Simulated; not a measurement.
# SnTe: single points about a listed cell

A set of self-consistent runs on SnTe under moves of single atoms, random distortions, further strains and shifts, distortions that keep the symmetry, to map its energy surface near the listed cell.

Method: DFT PBEsol, scalar-relativistic, plane waves, PAW.

### Step 1. Starting point

Symmetry: F-43m, No. 216, cubic system. The conventional cell has a = 7.222 Å, b = 7.222 Å, c = 7.222 Å, α = 90.00°, β = 90.00°, γ = 90.00°. Around Sn (site symmetry -43m) lie 4 Te at 3.13 Å. Te (site symmetry -43m) is surrounded by 4 Sn at 3.13 Å.

As a file:

```cif
data_structure
_symmetry_space_group_name_H-M 'P 1'
_symmetry_Int_Tables_number 1
_cell_length_a 5.1069
_cell_length_b 5.1069
_cell_length_c 5.1069
_cell_angle_alpha 60.000
_cell_angle_beta 60.000
_cell_angle_gamma 60.000
_cell_volume 94.18
loop_
_atom_site_label
_atom_site_type_symbol
_atom_site_fract_x
_atom_site_fract_y
_atom_site_fract_z
_atom_site_occupancy
Sn1 Sn 0.00000 0.00000 0.00000 1
Te1 Te 0.75000 0.75000 0.75000 1
```

The structure comes from the Materials Project (structure only).

### Step 2. A change within the space group

Against the listed cell: strain xx, yy, zz, yz, xz, xy = -0.1, -0.1, -0.1, +0.0, +0.0, +0.0 %.

input.yaml

```yaml
crystal:
  lattice:
    - [0.0, 3.6082931947, 3.6082931947]
    - [3.6082931947, 0.0, 3.6082931947]
    - [3.6082931947, 3.6082931947, 0.0]
  atoms:
    - { symbol: Sn, position: [0.0, 0.0, 0.0] }
    - { symbol: Te, position: [0.75, 0.75, 0.75] }
basis:
  ecutwfc: 420
kpoints:
  mp_grid: { grid: [8, 8, 8] }
hamiltonian:
  xc: pbesol
scf:
  occupations: { method: gaussian, width: 0.05 }
output:
  forces: true
  stress: true
  eigenvalues: true
```

Command:

```bash
$ dft run input.yaml --threads 1 --pin off --max-ram 1331MiB --backend cpu --events-out ev --progress --plain --runs-dir out
```

Log (excerpt; [...] marks lines left out):

```text
Warning: RAYON_NUM_THREADS=1 ignored (pool sized by the plan → 1); use --threads N
[...]
Pseudopotentials: kind: paw
Pseudopotential: Sn, paw, valence charge 14, recommended cutoff 420 eV (normal), Sn.paw
Pseudopotential: Te, paw, valence charge 16, recommended cutoff 420 eV (normal), Te.paw
Functional definition: PBEsol
[...]
Crystal: 2 atoms, lattice volume = 93.958 Å³
Basis set: ecut = 420 eV, 1837 PW (Γ), exchange–correlation on 72×72×72 points (8 copies of the dense FFT grid, shifted against one another)
Bands: 19, of which v1, the nominal top of the filled ones, is band 15 counted from 1 (14 counted from 0)
Symmetry: 24 space group operations
Space group: F-43m (ITA 216), of the structure as read, at distance tolerance 4.5e-5 Å
k-points: 29 of 512 (time reversal used)
[...]
SCF iter   1: F=—  HF=-12851.117541 eV  |F-HF|=—  |Δ(HF+E_count)|=         —  Δρ=2.32e-3  dr2=8.20e-3  ethr=1.77e-3  ⟨swp⟩=6.6  Hψ=2890  notcnv=0
[...]
SCF iter   6: F=-12851.114136 eV  HF=-12851.114135 eV  |F-HF|=7.92e-8  |Δ(HF+E_count)|=   6.71e-7  Δρ=1.16e-5  dr2=7.69e-8  ethr=3.33e-10  ⟨swp⟩=5.3  Hψ=3030  notcnv=0
[...]
SCF converged after 6 iterations
Free energy (F): -12851.114136 eV
[...]
E sigma→0 (E₀):  -12851.113913 eV
Entropy (-TS):   -0.000445 eV (-0.223 meV/atom)
Fermi energy:    4.932314 eV
[...]
--- Forces (eV/Å), atoms counted from 1 ---
  atom   1  Sn     0.00000000    -0.00000000    -0.00000000
  atom   2  Te    -0.00000000     0.00000000    -0.00000000
[...]
--- Stress (GPa, compression-positive) ---
       -1.345356       0.000000      -0.000000
        0.000000      -1.345356       0.000000
       -0.000000       0.000000      -1.345356
  P = ⅓ Tr σ = -1.3454 GPa (-13.454 kbar)
--- Band table (eV; the first three rows and the last of 29) ---
  k-point 0: bands = ["-31.7136", "-31.7136", "-31.7136", "-31.7112", "-31.7112", "-16.8509", "-16.8509", "-16.8509", "-16.8413", "-16.8413", "-6.6902", "-0.3381", "2.9432", "2.9432", "2.9432", "5.8689", "5.8689", "5.8689", "8.8566"]
[...]
```

Wall time 9.4 s (1 thread of an x86-64 CPU, shared host); peak memory 0.4 GiB.

### Step 3. A distortion that keeps the symmetry

What differs from the listed cell: strain xx, yy, zz, yz, xz, xy = +0.8, +0.8, +0.8, +0.0, +0.0, +0.0 %.

input.yaml, as its differences from that of step 2:

```diff
@@ -2,5 +2,5 @@
   lattice:
-    - [0.0, 3.6082931947, 3.6082931947]
-    - [3.6082931947, 0.0, 3.6082931947]
-    - [3.6082931947, 3.6082931947, 0.0]
+    - [0.0, 3.6401073909, 3.6401073909]
+    - [3.6401073909, 0.0, 3.6401073909]
+    - [3.6401073909, 3.6401073909, 0.0]
   atoms:
```

Command:

```bash
$ dft run input.yaml --threads 1 --pin off --max-ram 1331MiB --backend cpu --events-out ev --progress --plain --runs-dir out
```

Log (excerpt; [...] marks lines left out):

```text
Warning: RAYON_NUM_THREADS=1 ignored (pool sized by the plan → 1); use --threads N
[...]
[... 4 set-up lines as earlier in the session ...]
[...]
Crystal: 2 atoms, lattice volume = 96.466 Å³
Basis set: ecut = 420 eV, 1893 PW (Γ), exchange–correlation on 72×72×72 points (8 copies of the dense FFT grid, shifted against one another)
Bands: 19, of which v1, the nominal top of the filled ones, is band 15 counted from 1 (14 counted from 0)
[... 1 set-up line as earlier in the session ...]
Space group: F-43m (ITA 216), of the structure as read, at distance tolerance 4.6e-5 Å
k-points: 29 of 512 (time reversal used)
[...]
SCF iter   1: F=—  HF=-12851.092320 eV  |F-HF|=—  |Δ(HF+E_count)|=         —  Δρ=2.41e-3  dr2=9.80e-3  ethr=1.77e-3  ⟨swp⟩=6.6  Hψ=2886  notcnv=0
[...]
SCF iter   7: F=-12851.088913 eV  HF=-12851.088913 eV  |F-HF|=8.02e-10  |Δ(HF+E_count)|=   8.88e-8  Δρ=2.01e-6  dr2=3.29e-9  ethr=3.33e-10  ⟨swp⟩=6.7  Hψ=2558  notcnv=0
[...]
SCF converged after 7 iterations
Free energy (F): -12851.088913 eV
[...]
E sigma→0 (E₀):  -12851.088838 eV
Entropy (-TS):   -0.000151 eV (-0.075 meV/atom)
Fermi energy:    4.666519 eV
[...]
--- Forces (eV/Å), atoms counted from 1 ---
  atom   1  Sn     0.00000000     0.00000000    -0.00000000
  atom   2  Te    -0.00000000     0.00000000     0.00000000
[...]
--- Stress (GPa, compression-positive) ---
       -1.869248      -0.000000      -0.000000
        0.000000      -1.869248       0.000000
       -0.000000       0.000000      -1.869248
  P = ⅓ Tr σ = -1.8692 GPa (-18.692 kbar)
--- Band table (eV; the first three rows and the last of 29) ---
  k-point 0: bands = ["-31.9212", "-31.9212", "-31.9212", "-31.9192", "-31.9192", "-17.1223", "-17.1223", "-17.1223", "-17.1143", "-17.1143", "-6.8238", "-0.6767", "2.7377", "2.7377", "2.7377", "5.6173", "5.6173", "5.6173", "8.5978"]
[...]
```

Run time: 9.9 s. Hardware: 1 thread of an x86-64 CPU, shared host; peak memory 0.41 GiB.

### Step 4. Random moves and strain, cell strained

The change: strain xx, yy, zz, yz, xz, xy = +0.3, +1.8, -0.7, +0.8, -1.6, +2.0 %; atoms moved by 0.25 Å root mean square, at most 0.25 Å.

input.yaml

```yaml
crystal:
  lattice:
    - [0.0155640393, 3.7052885762, 3.6137460251]
    - [3.5667650157, 0.1011843109, 3.5281257535]
    - [3.6956468164, 3.7485501053, -0.0276974898]
  atoms:
    - { symbol: Sn, position: [0.0569016041, -0.0149453941, -0.0360051906] }
    - { symbol: Te, position: [0.6930983959, 0.7649453941, 0.7860051906] }
basis:
  ecutwfc: 420
kpoints:
  mp_grid: { grid: [8, 8, 8] }
hamiltonian:
  xc: pbesol
scf:
  occupations: { method: gaussian, width: 0.05 }
output:
  forces: true
  stress: true
  eigenvalues: true
```

Command:

```bash
$ dft run input.yaml --threads 1 --pin off --max-ram 1331MiB --backend cpu --events-out ev --progress --plain --runs-dir out
```

Log (excerpt; [...] marks lines left out):

```text
Warning: RAYON_NUM_THREADS=1 ignored (pool sized by the plan → 1); use --threads N
[...]
[... 4 set-up lines as earlier in the session ...]
[...]
Crystal: 2 atoms, lattice volume = 95.438 Å³
Basis set: ecut = 420 eV, 1871 PW (Γ), exchange–correlation on 72×72×72 points (8 copies of the dense FFT grid, shifted against one another)
Bands: 19, of which v1, the nominal top of the filled ones, is band 15 counted from 1 (14 counted from 0)
Symmetry: 1 space group operations
Space group: P1 (ITA 1), of the structure as read, at distance tolerance 4.6e-5 Å
k-points: 260 of 512 (time reversal used)
[...]
SCF iter   1: F=—  HF=-12850.767273 eV  |F-HF|=—  |Δ(HF+E_count)|=         —  Δρ=2.77e-3  dr2=1.34e-2  ethr=1.77e-3  ⟨swp⟩=6.3  Hψ=26677  notcnv=0
[...]
SCF iter   7: F=-12850.763985 eV  HF=-12850.763985 eV  |F-HF|=4.51e-9  |Δ(HF+E_count)|=   1.65e-7  Δρ=3.98e-6  dr2=2.64e-8  ethr=3.33e-10  ⟨swp⟩=7.9  Hψ=24858  notcnv=0
[...]
SCF converged after 7 iterations
Free energy (F): -12850.763985 eV
[...]
E sigma→0 (E₀):  -12850.763985 eV
Entropy (-TS):   -0.000000 eV (-0.000 meV/atom)
Fermi energy:    4.732437 eV
[...]
--- Forces (eV/Å), atoms counted from 1 ---
  atom   1  Sn     0.94083519    -0.74320086    -0.98622384
  atom   2  Te    -0.94082170     0.74317737     0.98620955
[...]
--- Stress (GPa, compression-positive) ---
       -0.187824      -1.882034      -1.280830
       -1.882034       0.340711       2.157812
       -1.280830       2.157812       0.250913
  P = ⅓ Tr σ = 0.1346 GPa (1.346 kbar)
--- Band table (eV; the first three rows and the last of 260) ---
  k-point 0: bands = ["-31.9647", "-31.9375", "-31.9234", "-31.8799", "-31.8790", "-17.1177", "-17.1145", "-17.0990", "-17.0733", "-17.0633", "-7.0166", "-0.5219", "1.6876", "3.1314", "3.3139", "5.2430", "5.3655", "7.0008", "8.5777"]
[...]
```

Run time: 85 s. Hardware: 1 thread of an x86-64 CPU, shared host; peak memory 0.74 GiB.

### Step 5. A change within a subgroup

What differs from the listed cell: strain xx, yy, zz, yz, xz, xy = +0.9, +0.9, +0.9, +2.0, +2.0, +2.0 %; atoms moved by 0.25 Å root mean square, at most 0.25 Å.

input.yaml

```yaml
crystal:
  lattice:
    - [0.14444584, 3.7159053455, 3.7159053455]
    - [3.7159053455, 0.14444584, 3.7159053455]
    - [3.7159053455, 3.7159053455, 0.14444584]
  atoms:
    - { symbol: Sn, position: [0.0199850085, 0.0199850085, 0.0199850085] }
    - { symbol: Te, position: [0.7300149915, 0.7300149915, 0.7300149915] }
basis:
  ecutwfc: 420
kpoints:
  mp_grid: { grid: [8, 8, 8] }
hamiltonian:
  xc: pbesol
scf:
  occupations: { method: gaussian, width: 0.05 }
output:
  forces: true
  stress: true
  eigenvalues: true
```

Command:

```bash
$ dft run input.yaml --threads 1 --pin off --max-ram 1331MiB --backend cpu --events-out ev --progress --plain --runs-dir out
```

Log (excerpt; [...] marks lines left out):

```text
Warning: RAYON_NUM_THREADS=1 ignored (pool sized by the plan → 1); use --threads N
[...]
[... 4 set-up lines as earlier in the session ...]
[...]
Crystal: 2 atoms, lattice volume = 96.638 Å³
Basis set: ecut = 420 eV, 1899 PW (Γ), exchange–correlation on 72×72×72 points (8 copies of the dense FFT grid, shifted against one another)
Bands: 19, of which v1, the nominal top of the filled ones, is band 15 counted from 1 (14 counted from 0)
Symmetry: 6 space group operations
Space group: R3m (ITA 160), of the structure as read, at distance tolerance 4.6e-5 Å
k-points: 65 of 512 (time reversal used)
[...]
SCF iter   1: F=—  HF=-12850.856989 eV  |F-HF|=—  |Δ(HF+E_count)|=         —  Δρ=3.11e-3  dr2=1.43e-2  ethr=1.77e-3  ⟨swp⟩=6.3  Hψ=6634  notcnv=0
[...]
SCF iter   7: F=-12850.853159 eV  HF=-12850.853159 eV  |F-HF|=2.80e-8  |Δ(HF+E_count)|=   3.61e-7  Δρ=3.94e-6  dr2=2.20e-8  ethr=3.33e-10  ⟨swp⟩=7.7  Hψ=6510  notcnv=0
[...]
SCF converged after 7 iterations
Free energy (F): -12850.853159 eV
[...]
E sigma→0 (E₀):  -12850.853149 eV
Entropy (-TS):   -0.000020 eV (-0.010 meV/atom)
Fermi energy:    4.657993 eV
[...]
--- Forces (eV/Å), atoms counted from 1 ---
  atom   1  Sn    -0.30971610    -0.30971610    -0.30971610
  atom   2  Te     0.30972307     0.30972307     0.30972307
[...]
--- Stress (GPa, compression-positive) ---
       -0.298950      -0.940921      -0.940921
       -0.940921      -0.298950      -0.940921
       -0.940921      -0.940921      -0.298950
  P = ⅓ Tr σ = -0.2990 GPa (-2.990 kbar)
--- Band table (eV; the first three rows and the last of 65) ---
  k-point 0: bands = ["-32.0378", "-32.0378", "-31.9759", "-31.9759", "-31.9586", "-17.2179", "-17.1950", "-17.1950", "-17.1603", "-17.1603", "-7.0578", "-0.5684", "2.1113", "2.1113", "3.1841", "5.3783", "6.0508", "6.0508", "8.3552"]
[...]
```

It took 23 s on 1 thread of an x86-64 CPU, shared host; peak memory 0.47 GiB.

### Step 6. A change within a subgroup

The change: strain xx, yy, zz, yz, xz, xy = +3.4, +3.4, +3.4, +6.0, -6.0, -6.0 %; atoms moved by 0.25 Å root mean square, at most 0.25 Å.

input.yaml

```yaml
crystal:
  lattice:
    - [-0.43333752, 3.9497631604, 3.9497631604]
    - [3.5164256404, 0.0, 3.5164256404]
    - [3.5164256404, 3.5164256404, 0.0]
  atoms:
    - { symbol: Sn, position: [-0.0599550256, 0.0199850085, 0.0199850085] }
    - { symbol: Te, position: [0.8099550256, 0.7300149915, 0.7300149915] }
basis:
  ecutwfc: 420
kpoints:
  mp_grid: { grid: [8, 8, 8] }
hamiltonian:
  xc: pbesol
scf:
  occupations: { method: gaussian, width: 0.05 }
output:
  forces: true
  stress: true
  eigenvalues: true
  populations: true
```

Command:

```bash
$ dft run input.yaml --threads 1 --pin off --max-ram 1331MiB --backend cpu --events-out ev --progress --plain --runs-dir out
```

Log (excerpt; [...] marks lines left out):

```text
Warning: RAYON_NUM_THREADS=1 ignored (pool sized by the plan → 1); use --threads N
[...]
[... 4 set-up lines as earlier in the session ...]
[...]
Crystal: 2 atoms, lattice volume = 103.038 Å³
Basis set: ecut = 420 eV, 2021 PW (Γ), exchange–correlation on 80×72×72 points (8 copies of the dense FFT grid, shifted against one another)
Bands: 19, of which v1, the nominal top of the filled ones, is band 15 counted from 1 (14 counted from 0)
[... 1 set-up line as earlier in the session ...]
Space group: R3m (ITA 160), of the structure as read, at distance tolerance 4.7e-5 Å
k-points: 65 of 512 (time reversal used)
[...]
SCF converged after 7 iterations
Free energy (F): -12850.747032 eV
[...]
E sigma→0 (E₀):  -12850.747031 eV
Entropy (-TS):   -0.000002 eV (-0.001 meV/atom)
Fermi energy:    4.026908 eV
[...]
--- Forces (eV/Å), atoms counted from 1 ---
  atom   1  Sn    -0.32422945     0.32422945     0.32422945
  atom   2  Te     0.32422923    -0.32422923    -0.32422923
[...]
--- Stress (GPa, compression-positive) ---
        0.166253       0.596484       0.596484
        0.596484       0.166253      -0.596484
        0.596484      -0.596484       0.166253
  P = ⅓ Tr σ = 0.1663 GPa (1.663 kbar)
--- Band table (eV; the first three rows and the last of 65) ---
  k-point 0: bands = ["-32.6034", "-32.6034", "-32.5222", "-32.5222", "-32.4991", "-17.7836", "-17.7625", "-17.7625", "-17.7356", "-17.7356", "-7.6509", "-1.1442", "1.4967", "1.4967", "2.3909", "4.8400", "5.5826", "5.5826", "7.7989"]
[...]
--- Löwdin populations: 2 sites ---
  site symbol       q [e]
     0     Sn     13.7859
     1     Te     16.1466
  spilling = 0.002249 (of n_electrons = 30.000000)
```

It took 29 s on 1 thread of an x86-64 CPU, shared host; peak memory 0.47 GiB.

Site by site:

```tsv
atom	Löwdin electrons
Sn1	13.79
Te2	16.15
```

Sizes of the forces (eV/Å): Sn1 0.56, Te2 0.56.

### Step 7. A change within the space group

The change: strain xx, yy, zz, yz, xz, xy = -3.7, -3.7, -3.7, +0.0, +0.0, +0.0 %.

input.yaml

```yaml
crystal:
  lattice:
    - [0.0, 3.4791586137, 3.4791586137]
    - [3.4791586137, 0.0, 3.4791586137]
    - [3.4791586137, 3.4791586137, 0.0]
  atoms:
    - { symbol: Sn, position: [0.0, 0.0, 0.0] }
    - { symbol: Te, position: [0.75, 0.75, 0.75] }
basis:
  ecutwfc: 420
kpoints:
  mp_grid: { grid: [8, 8, 8] }
hamiltonian:
  xc: pbesol
scf:
  occupations: { method: gaussian, width: 0.05 }
output:
  forces: true
  stress: true
  eigenvalues: true
```

Command:

```bash
$ dft run input.yaml --threads 1 --pin off --max-ram 1331MiB --backend cpu --events-out ev --progress --plain --runs-dir out
```

Log (excerpt; [...] marks lines left out):

```text
Warning: RAYON_NUM_THREADS=1 ignored (pool sized by the plan → 1); use --threads N
[...]
[... 4 set-up lines as earlier in the session ...]
[...]
Crystal: 2 atoms, lattice volume = 84.227 Å³
Basis set: ecut = 420 eV, 1639 PW (Γ), exchange–correlation on 72×72×72 points (8 copies of the dense FFT grid, shifted against one another)
Bands: 19, of which v1, the nominal top of the filled ones, is band 15 counted from 1 (14 counted from 0)
[... 1 set-up line as earlier in the session ...]
Space group: F-43m (ITA 216), of the structure as read, at distance tolerance 4.4e-5 Å
k-points: 29 of 512 (time reversal used)
[...]
SCF iter   1: F=—  HF=-12851.119813 eV  |F-HF|=—  |Δ(HF+E_count)|=         —  Δρ=2.11e-3  dr2=3.74e-3  ethr=1.77e-3  ⟨swp⟩=6.3  Hψ=2927  notcnv=0
[...]
SCF iter   6: F=-12851.117340 eV  HF=-12851.117340 eV  |F-HF|=8.20e-8  |Δ(HF+E_count)|=   7.83e-7  Δρ=1.42e-5  dr2=8.65e-8  ethr=3.33e-10  ⟨swp⟩=4.7  Hψ=2996  notcnv=0
[...]
SCF converged after 6 iterations
Free energy (F): -12851.117340 eV
[...]
E sigma→0 (E₀):  -12851.117175 eV
Entropy (-TS):   -0.000331 eV (-0.166 meV/atom)
Fermi energy:    6.031873 eV
[...]
--- Forces (eV/Å), atoms counted from 1 ---
  atom   1  Sn     0.00000000    -0.00000000    -0.00000000
  atom   2  Te    -0.00000000     0.00000000     0.00000000
[...]
--- Stress (GPa, compression-positive) ---
        1.542807      -0.000000      -0.000000
       -0.000000       1.542807       0.000000
       -0.000000       0.000000       1.542807
  P = ⅓ Tr σ = 1.5428 GPa (15.428 kbar)
--- Band table (eV; the first three rows and the last of 29) ---
  k-point 0: bands = ["-30.8010", "-30.8010", "-30.8010", "-30.7966", "-30.7966", "-15.6833", "-15.6833", "-15.6833", "-15.6656", "-15.6656", "-6.1126", "1.1707", "3.8648", "3.8648", "3.8648", "6.9717", "6.9717", "6.9717", "10.0050"]
[...]
```

Wall time 9.1 s (1 thread of an x86-64 CPU, shared host); peak memory 0.4 GiB.

### Step 8. A change within a subgroup

Against the listed cell: strain xx, yy, zz, yz, xz, xy = -1.1, -1.6, -1.1, -0.1, +1.0, +0.1 %; atoms moved by 0.03 Å root mean square, at most 0.03 Å.

input.yaml

```yaml
crystal:
  lattice:
    - [0.0414198446, 3.5496481836, 3.5661511208]
    - [3.6075709655, 0.0, 3.6075709655]
    - [3.5767678901, 3.5602649529, 0.0308030754]
  atoms:
    - { symbol: Sn, position: [-0.0007533537, 0.0036240418, -0.00649473] }
    - { symbol: Te, position: [0.7507533537, 0.7463759582, 0.75649473] }
basis:
  ecutwfc: 420
kpoints:
  mp_grid: { grid: [8, 8, 8] }
hamiltonian:
  xc: pbesol
scf:
  occupations: { method: gaussian, width: 0.05 }
output:
  forces: true
  stress: true
  eigenvalues: true
  populations: true
```

Command:

```bash
$ dft run input.yaml --threads 1 --pin off --max-ram 1331MiB --backend cpu --events-out ev --progress --plain --runs-dir out
```

Log (excerpt; [...] marks lines left out):

```text
Warning: RAYON_NUM_THREADS=1 ignored (pool sized by the plan → 1); use --threads N
[...]
[... 4 set-up lines as earlier in the session ...]
[...]
Crystal: 2 atoms, lattice volume = 90.680 Å³
Basis set: ecut = 420 eV, 1807 PW (Γ), exchange–correlation on 72×72×72 points (8 copies of the dense FFT grid, shifted against one another)
Bands: 19, of which v1, the nominal top of the filled ones, is band 15 counted from 1 (14 counted from 0)
Symmetry: 2 space group operations
Space group: Cm (ITA 8), of the structure as read, at distance tolerance 4.5e-5 Å
k-points: 150 of 512 (time reversal used)
[...]
SCF converged after 8 iterations
Free energy (F): -12851.132993 eV
[...]
E sigma→0 (E₀):  -12851.132709 eV
Entropy (-TS):   -0.000568 eV (-0.284 meV/atom)
Fermi energy:    5.303049 eV
[...]
--- Forces (eV/Å), atoms counted from 1 ---
  atom   1  Sn     0.06033283     0.05011408    -0.06033283
  atom   2  Te    -0.06033285    -0.05011502     0.06033285
[...]
--- Stress (GPa, compression-positive) ---
       -0.563311      -0.144059       0.326991
       -0.144059      -0.588757       0.144059
        0.326991       0.144059      -0.563311
  P = ⅓ Tr σ = -0.5718 GPa (-5.718 kbar)
--- Band table (eV; the first three rows and the last of 150) ---
  k-point 0: bands = ["-31.4349", "-31.4345", "-31.4281", "-31.4281", "-31.4275", "-16.4820", "-16.4803", "-16.4801", "-16.4690", "-16.4684", "-6.5091", "0.1290", "3.1352", "3.2033", "3.3468", "6.1503", "6.2297", "6.2781", "9.2150"]
[...]
--- Löwdin populations: 2 sites ---
  site symbol       q [e]
     0     Sn     13.8196
     1     Te     16.1194
  spilling = 0.002033 (of n_electrons = 30.000000)
```

Wall time 60 s (1 thread of an x86-64 CPU, shared host); peak memory 0.57 GiB.

Site by site:

```tsv
atom	Löwdin electrons
Sn1	13.82
Te2	16.12
```

Sizes of the forces (eV/Å): Sn1 0.10, Te2 0.10.

(Continued in part 2 of 2.)
